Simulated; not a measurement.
# LuH2: stress in a strained cell

Aim: deform LuH2 (zz strain of +1 %) and compute stress, forces and field gradients with LAPW, PAW and all-electron datasets made for the crystal.

Program: an electronic-structure code. Level of theory: DFT LDA, scalar-relativistic. These are calculated values, not measurements.

## Step 1: The system as given

Symmetry: Fm-3m, No. 225, cubic system. The conventional cell has a = 5.033 Å, b = 5.033 Å, c = 5.033 Å, α = 90.00°, β = 90.00°, γ = 90.00°. Around Lu (site symmetry m-3m) lie 8 H at 2.18 Å. H (site symmetry -43m) is surrounded by 4 Lu at 2.18 Å.

Coordinates:

```xyz
3
Lattice="0.0000 2.5165 2.5165 2.5165 0.0000 2.5165 2.5165 2.5165 0.0000" Properties=species:S:1:pos:R:3 pbc="T T T"
Lu    0.0000    0.0000    0.0000
H     1.2583    1.2583    1.2583
H     3.7748    3.7748    3.7748
```

Atoms are numbered in the order of the input: Lu1, H2, H3.

## Step 2: The deformed structure

Space group Fm-3m before, I4/mmm after.

## Step 3: All-electron LAPW

Contents of input.yaml:

```yaml
crystal:
  lattice:
    - [0.0, 2.5165, 2.541665]
    - [2.5165, 0.0, 2.541665]
    - [2.5165, 2.5165, 0.0]
  atoms:
    - { symbol: Lu, position: [0.0, 0.0, 0.0] }
    - { symbol: H, position: [0.25, 0.25, 0.25] }
    - { symbol: H, position: [0.75, 0.75, 0.75] }
kpoints:
  mp_grid: { grid: [8, 8, 8] }
  band_path:
    path:
      - [0.0, 0.0, 0.0]
      - [0.0, 0.5, 0.5]
      - [0.25, 0.75, 0.5]
      - [0.0, 0.5, 0.0]
      - [0.0, 0.0, 0.0]
      - [0.5, 0.5, 0.0]
      - [0.3725370062, 0.6274629938, 0.0]
      - [-0.3725370062, 0.3725370062, 0.0]
      - [0.0, 0.0, 0.0]
    npoints: 5
scf:
  occupations: { method: fermi_dirac, width: 0.02 }
hamiltonian:
  xc: lda
  pseudopotentials: { kind: all_electron, lapw: { basis_error: 0.001 } }
output:
  forces: true
  stress: true
  eigenvalues: true
```

Started as:

```sh
> dft run input.yaml --threads 1 --pin off --max-ram 4096MiB --backend cpu --events-out ev --progress --plain --runs-dir out
```

Log:

```text
LAPW: plane waves up to 8.180 Å⁻¹, error target 1.0e-3 eV per atom; small_component_spin mean_spin; H in spheres of 0.708 Å, 1 of its electrons in bands, Dirac shells []; Lu in spheres of 1.479 Å, 41 of its electrons in bands, Dirac shells []
Engine: dft
Pseudopotentials: kind: all_electron
Pseudopotential: Lu, LAPW, valence charge 41, Koelling and Harmon's equation, gaussian nucleus
Pseudopotential: H, LAPW, valence charge 1, Koelling and Harmon's equation, gaussian nucleus
Functional definition: SPW92
  exchange = slater_x
  correlation = pw_c
Crystal: 3 atoms, lattice volume = 32.192 Å³
Basis set: ecut = 254.9568020191745 eV, 307 PW (Γ), exchange–correlation at level 2
Bands: 26, of which v1, the nominal top of the filled ones, is band 22 counted from 1 (21 counted from 0)
Symmetry: 16 space group operations
Space group: I4/mmm (ITA 139), of the structure as read, at distance tolerance 3.2e-5 Å
k-points: 59 of 512
Non-local potential: Lu, projectors of the file, none
Non-local potential: H, projectors of the file, none
Initial density: superposition of atomic densities (chi_scale 0.1, normalization cell, long waves kept (reshape's long-wave potential 0.00 eV rms))
Initial wavefunctions: plane waves of lowest kinetic energy (no species holds an atomic orbital)
Functional: x = slater, c = lda
iter 1 solved again at ethr=2.89e-3 eV; its pass at ethr=1.00e-1 eV (dr2=1.24e0 eV) is discarded
SCF iter   1: F=—  HF=-396037.998138 eV  |F-HF|=—  |Δ(HF+E_count)|=         —  Δρ=6.10e-2  dr2=1.24e0  ethr=2.89e-3  ⟨swp⟩=2.0  Hψ=9677  notcnv=0
preconditioner: auto → Kerker (q_TF=auto, 2.863 Å⁻¹)  [metal: Δε(μ)=0.029 eV  Ē_g=13.485 eV  σ=0.020 eV  W_gap=0.35  n_scr=14 (ndim 8)  ℏωp=32.7 eV  f_vac=0.002  D(μ)=1.75/eV (n_scr^D=14)]
SCF iter   2: F=—  HF=-396037.485239 eV  |F-HF|=—  |Δ(HF+E_count)|=   5.13e-1  Δρ=3.44e-2  dr2=4.32e-1  ethr=2.89e-3  ⟨swp⟩=2.8  Hψ=4753  notcnv=0
SCF iter   3: F=—  HF=-396037.390446 eV  |F-HF|=—  |Δ(HF+E_count)|=   9.48e-2  Δρ=2.27e-2  dr2=2.05e-1  ethr=1.00e-3  ⟨swp⟩=2.0  Hψ=4383  notcnv=0
SCF iter   4: F=—  HF=-396037.251218 eV  |F-HF|=—  |Δ(HF+E_count)|=   1.39e-1  Δρ=1.02e-2  dr2=4.51e-2  ethr=4.76e-4  ⟨swp⟩=2.9  Hψ=4916  notcnv=0
iter 5 solved again at ethr=4.92e-6 eV; its pass at ethr=1.05e-4 eV (dr2=2.12e-3 eV) is discarded
SCF iter   5: F=—  HF=-396037.248355 eV  |F-HF|=—  |Δ(HF+E_count)|=   2.86e-3  Δρ=2.19e-3  dr2=2.12e-3  ethr=4.92e-6  ⟨swp⟩=2.0  Hψ=7847  notcnv=0
SCF iter   6: F=—  HF=-396037.248364 eV  |F-HF|=—  |Δ(HF+E_count)|=   9.06e-6  Δρ=9.59e-4  dr2=3.08e-4  ethr=4.92e-6  ⟨swp⟩=2.0  Hψ=4579  notcnv=0
SCF iter   7: F=—  HF=-396037.248410 eV  |F-HF|=—  |Δ(HF+E_count)|=   4.65e-5  Δρ=1.49e-4  dr2=9.28e-6  ethr=7.16e-7  ⟨swp⟩=2.0  Hψ=4578  notcnv=0
SCF iter   8: F=—  HF=-396037.248409 eV  |F-HF|=—  |Δ(HF+E_count)|=   1.52e-6  Δρ=6.42e-5  dr2=2.15e-6  ethr=2.16e-8  ⟨swp⟩=3.0  Hψ=4697  notcnv=0
SCF iter   9: F=-396037.248408 eV  HF=-396037.248408 eV  |F-HF|=5.59e-9  |Δ(HF+E_count)|=   3.76e-7  Δρ=1.48e-5  dr2=7.61e-8  ethr=5.00e-9  ⟨swp⟩=2.0  Hψ=4578  notcnv=0
SCF 1 converged in 9 iterations: F = -396037.248408 eV  dr2 = 7.61e-8
NSCF: frozen V_eff on 41 k-points
SCF converged after 9 iterations
Free energy (F): -396037.248408 eV
Harris-Foulkes:  -396037.248408 eV  (|F-HF|=5.59e-9)
Internal energy: -396037.245590 eV  (E = F + TS)
E sigma→0 (E₀):  -396037.246999 eV
Entropy (-TS):   -0.002818 eV (-0.939 meV/atom)
Fermi energy:    14.043583 eV
--- Per-component energies (eV) ---
  E_band       = -3741.875609
  E_kinetic    = 439155.576237
  E_xc         = -7987.650659
  E_electrostatic = -827205.171168  (all electrons and nuclei)
  E_smearing   = -0.002818  (= −TS)
  E_closure    = 0.000000  (closes the sum)
  E_atoms      = -396022.938852  (free atoms, spherical and without spin; not in F)
  Σ components = -396037.248408   (vs F -396037.248408, Δ=0.00e0)
  Basis errors (estimates in eV, not in F): energy 4.1e-4 per atom: plane waves 4.0e-4 (2.4e-4 summed), levels above the bands 4.8e-136, relativity 3.2e-9, radial functions 1.6e-5, core shells 2.0e-8; eigenvalues (radial functions only) 5.1e-6; not estimated: angular momenta, meshes, grids; target (lapw.basis_error) 1.0e-3; muffin-tin radii H 0.708 Å, Lu 1.479 Å
--- Forces (eV/Å), atoms counted from 1 ---
  atom   1  Lu     0.00000000     0.00000000     0.00000000
  atom   2  H      0.00000000     0.00000000     0.00000000
  atom   3  H      0.00000000     0.00000000     0.00000000
  max |Σ_I F_I| component: 0.00e0 eV/Å
--- Stress (GPa, compression-positive) ---
       -7.577448       0.000000       0.000000
        0.000000      -7.577448       0.000000
        0.000000       0.000000      -7.379018
  P = ⅓ Tr σ = -7.5113 GPa (-75.113 kbar)
--- Band table (eV; the first three rows and the last of 59) ---
  k-point 0: bands = ["-338.1122", "-338.1122", "-338.1075", "-172.6013", "-172.5985", "-172.5983", "-172.5983", "-172.5933", "-42.1648", "-12.7046", "-12.7046", "-12.7005", "4.7741", "8.6967", "8.9803", "8.9803", "8.9824", "9.0466", "9.0482", "9.0482", "13.6177", "15.2493", "15.3182", "15.3182", "17.9934", "18.1213"]
  k-point 1: bands = ["-338.1122", "-338.1122", "-338.1075", "-172.6013", "-172.5985", "-172.5983", "-172.5983", "-172.5933", "-42.1618", "-12.7688", "-12.7123", "-12.7103", "5.1292", "8.6973", "8.9789", "8.9862", "8.9876", "9.0360", "9.0371", "9.0480", "12.3082", "15.4557", "15.5069", "17.0046", "17.8026", "17.9104"]
  k-point 2: bands = ["-338.1122", "-338.1122", "-338.1075", "-172.6013", "-172.5985", "-172.5983", "-172.5983", "-172.5933", "-42.1544", "-12.9224", "-12.7307", "-12.7307", "6.0494", "8.7027", "8.9792", "8.9962", "8.9968", "9.0159", "9.0187", "9.0489", "10.9630", "15.6483", "15.7269", "17.8766", "17.9228", "18.9787"]
  k-point 58: bands = ["-338.1122", "-338.1122", "-338.1075", "-172.6013", "-172.5985", "-172.5983", "-172.5983", "-172.5933", "-42.1379", "-13.1181", "-12.8439", "-12.8439", "8.7738", "8.8203", "8.9817", "8.9887", "8.9887", "9.0111", "9.0211", "9.0211", "10.0245", "11.6600", "19.7631", "19.8413", "19.8413", "20.5211"]
```

Run time: 9.8 s. Hardware: 1 thread of Intel Xeon Platinum 8488C (Sapphire Rapids), shared host; peak memory 0.37 GiB.

Read from it: pressure -7.51 GPa; no gap.

## Step 4: Frozen-core PAW

Contents of input.yaml:

```yaml
crystal:
  lattice:
    - [0.0, 2.5165, 2.541665]
    - [2.5165, 0.0, 2.541665]
    - [2.5165, 2.5165, 0.0]
  atoms:
    - { symbol: Lu, position: [0.0, 0.0, 0.0] }
    - { symbol: H, position: [0.25, 0.25, 0.25] }
    - { symbol: H, position: [0.75, 0.75, 0.75] }
kpoints:
  mp_grid: { grid: [8, 8, 8] }
scf:
  occupations: { method: fermi_dirac, width: 0.02 }
hamiltonian:
  xc: lda
  pseudopotentials: { kind: paw }
output:
  forces: true
  stress: true
  eigenvalues: true
  efg: { contact_densities: true }
```

Started as:

```sh
> dft run input.yaml --threads 1 --pin off --max-ram 4096MiB --backend cpu --events-out ev --progress --plain --runs-dir out
```

Log:

```text
Lu: output.efg is read without spin–orbit coupling, which moves field gradients at and beside such atoms by some per cent and up to a factor of two; PAW files take it under magnetization.noncollinear and magnetization.spin_orbit
[... 1 set-up line as earlier in the session ...]
Pseudopotentials: kind: paw
Pseudopotential: Lu, paw, valence charge 25, recommended cutoff 420 eV (normal)
Pseudopotential: H, paw, valence charge 1, recommended cutoff 420 eV (normal)
[... 3 set-up lines as earlier in the session ...]
Crystal: 3 atoms, lattice volume = 32.192 Å³
Basis set: ecut = 420 eV, 609 PW (Γ)
Bands: 18, of which v1, the nominal top of the filled ones, is band 14 counted from 1 (13 counted from 0)
[... 2 set-up lines as earlier in the session ...]
k-points: 59 of 512
Non-local potential: Lu, projectors of the file, l = 0: 3, l = 1: 2, l = 2: 2, l = 3: 3
Non-local potential: H, projectors of the file, l = 0: 2, l = 1: 1
PAW form: soft (Blöchl's): semilocal exchange-correlation on the pseudo side does not see the compensation charge
PAW frozen core: Lu, regenerated for the run's functional, and the local potential with it (the file was generated under x = pbe(κ = 0.804, μ = 0.2195149727645171), c = pbe(β = 0.06672455060314922))
PAW one-centre angular grid: Lu, 590 points (default); XC on 64 Gauss nodes
PAW one-centre angular grid: H, 110 points (default); XC on 64 Gauss nodes
Initial density: superposition of atomic densities (neutral atoms: chi_scale 0, normalization atom), corrected by the library's trained network
Initial wavefunctions: pseudopotential atomic-orbital guess
[... 1 set-up line as earlier in the session ...]
SCF iter   1: F=—  HF=-14526.449112 eV  |F-HF|=—  |Δ(HF+E_count)|=         —  Δρ=1.08e-2  dr2=2.70e-2  ethr=1.77e-3  ⟨swp⟩=5.4  Hψ=6115  notcnv=0
preconditioner: auto → Kerker (q_TF=auto, 2.649 Å⁻¹)  [metal: Δε(μ)=0.027 eV  Ē_g=14.287 eV  σ=0.020 eV  W_gap=0.30  n_scr=14 (ndim 8)  ℏωp=32.7 eV  f_vac=0.000  D(μ)=2.30/eV (n_scr^D=26)]
SCF iter   2: F=—  HF=-14526.440501 eV  |F-HF|=—  |Δ(HF+E_count)|=   8.61e-3  Δρ=6.04e-3  dr2=8.70e-3  ethr=9.98e-5  ⟨swp⟩=3.2  Hψ=2788  notcnv=0  defer=22
SCF iter   3: F=—  HF=-14526.440220 eV  |F-HF|=—  |Δ(HF+E_count)|=   2.81e-4  Δρ=2.87e-3  dr2=2.33e-3  ethr=3.22e-5  ⟨swp⟩=4.0  Hψ=2876  notcnv=0  defer=23
SCF iter   4: F=—  HF=-14526.436934 eV  |F-HF|=—  |Δ(HF+E_count)|=   3.29e-3  Δρ=7.65e-4  dr2=8.89e-5  ethr=8.61e-6  ⟨swp⟩=3.1  Hψ=3085  notcnv=0  defer=23
SCF iter   5: F=—  HF=-14526.436968 eV  |F-HF|=—  |Δ(HF+E_count)|=   3.35e-5  Δρ=1.42e-4  dr2=7.31e-6  ethr=3.29e-7  ⟨swp⟩=2.1  Hψ=2011  notcnv=0  defer=23
SCF iter   6: F=—  HF=-14526.436965 eV  |F-HF|=—  |Δ(HF+E_count)|=   2.38e-6  Δρ=4.73e-5  dr2=6.96e-7  ethr=2.71e-8  ⟨swp⟩=3.1  Hψ=2399  notcnv=0  defer=23
SCF iter   7: F=—  HF=-14526.436966 eV  |F-HF|=—  |Δ(HF+E_count)|=   1.09e-7  Δρ=2.84e-5  dr2=2.10e-7  ethr=3.70e-10  ⟨swp⟩=10.9  Hψ=7138  notcnv=0
SCF iter   8: F=-14526.436966 eV  HF=-14526.436966 eV  |F-HF|=7.69e-10  |Δ(HF+E_count)|=   5.55e-8  Δρ=4.63e-6  dr2=2.80e-9  ethr=3.70e-10  ⟨swp⟩=5.8  Hψ=4882  notcnv=0
SCF 1 converged in 8 iterations: F = -14526.436966 eV  dr2 = 2.80e-9
SCF converged after 8 iterations
Free energy (F): -14526.436966 eV
Harris-Foulkes:  -14526.436966 eV  (|F-HF|=7.69e-10)
Internal energy: -14526.434148 eV  (E = F + TS)
E sigma→0 (E₀):  -14526.435557 eV
Entropy (-TS):   -0.002818 eV (-0.939 meV/atom)
Fermi energy:    12.890121 eV
--- Per-component energies (eV) ---
  E_band       = -18.335713
  E_kinetic    = 447.740477
  E_local      = -6837.682504  (includes V_loc(G=0)·N_el)
  E_nonlocal   = 588.992201
  E_hartree    = 2860.351015
  E_xc         = -235.247871
  E_vxc        = -282.518570  (∫ρ·V_xc dr)
  E_paw        = -7136.732081  (= ΣΔE_a)
  E_vpaw       = 344.431171  (= ΣTr[D̂ρ^β])
  E_aug_tail   = -0.002289  (compensation charges beyond the density's cutoff)
  E_ewald      = -4216.171731
  E_core_change = 2.318635  (= ΣΔE_core)
  E_smearing   = -0.002818  (= −TS)
  E_closure    = -0.000000  (closes the sum)
  Σ components = -14526.436966   (vs F -14526.436966, Δ=0.00e0)
--- Forces (eV/Å), atoms counted from 1 ---
  atom   1  Lu    -0.00000000     0.00000000     0.00000000
  atom   2  H      0.00000000    -0.00000000     0.00000000
  atom   3  H      0.00000000     0.00000000     0.00000000
  max |Σ_I F_I| component: 5.42e-20 eV/Å
--- Stress (GPa, compression-positive) ---
       -7.563598       0.000000       0.000000
        0.000000      -7.563598       0.000000
        0.000000      -0.000000      -7.365337
  P = ⅓ Tr σ = -7.4975 GPa (-74.975 kbar)
--- PAW observables at the nuclei: V_zz in 10²¹ V/m², potentials from the cell's mean, atoms counted from 1 ---
  atom   1  Lu V_zz =    -0.260833   η = 0.0000   by run symmetry: allowed
            electrostatic potential = -13868.683344 V   contact ρ = 6938563.516656 e/Å³
  atom   2  H  V_zz =    +0.003135   η = 0.0000   by run symmetry: allowed
            electrostatic potential = -47.476238 V   contact ρ = 2.744875 e/Å³
  atom   3  H  V_zz =    +0.003135   η = 0.0000   by run symmetry: allowed
            electrostatic potential = -47.476238 V   contact ρ = 2.744875 e/Å³
--- Band table (eV; the first three rows and the last of 59) ---
  k-point 0: bands = ["-43.3214", "-13.8592", "-13.8592", "-13.8551", "3.6203", "7.5475", "7.8306", "7.8306", "7.8327", "7.8968", "7.8984", "7.8984", "12.4655", "14.0956", "14.1645", "14.1645", "16.8389", "16.9669"]
  k-point 1: bands = ["-43.3183", "-13.9234", "-13.8669", "-13.8649", "3.9753", "7.5481", "7.8292", "7.8366", "7.8379", "7.8862", "7.8873", "7.8983", "11.1556", "14.3019", "14.3532", "15.8511", "16.6483", "16.7561"]
  k-point 2: bands = ["-43.3110", "-14.0771", "-13.8853", "-13.8853", "4.8956", "7.5532", "7.8296", "7.8465", "7.8471", "7.8662", "7.8690", "7.8991", "9.8100", "14.4945", "14.5730", "16.7225", "16.7687", "17.8252"]
  k-point 58: bands = ["-43.2945", "-14.2728", "-13.9985", "-13.9985", "7.6235", "7.6664", "7.8319", "7.8389", "7.8389", "7.8620", "7.8714", "7.8714", "8.8717", "10.5069", "18.6093", "18.6866", "18.6866", "19.3684"]
```

Run time: 3.1 s. Hardware: 1 thread of Intel Xeon Platinum 8488C (Sapphire Rapids), shared host; peak memory 0.43 GiB.

Result: pressure -7.50 GPa; no gap; Vzz Lu1 -0.26 (η = 0.00), H2 0 (by symmetry or below 0.004) (10²¹ V/m²).

(Continued in part 2 of 2.)
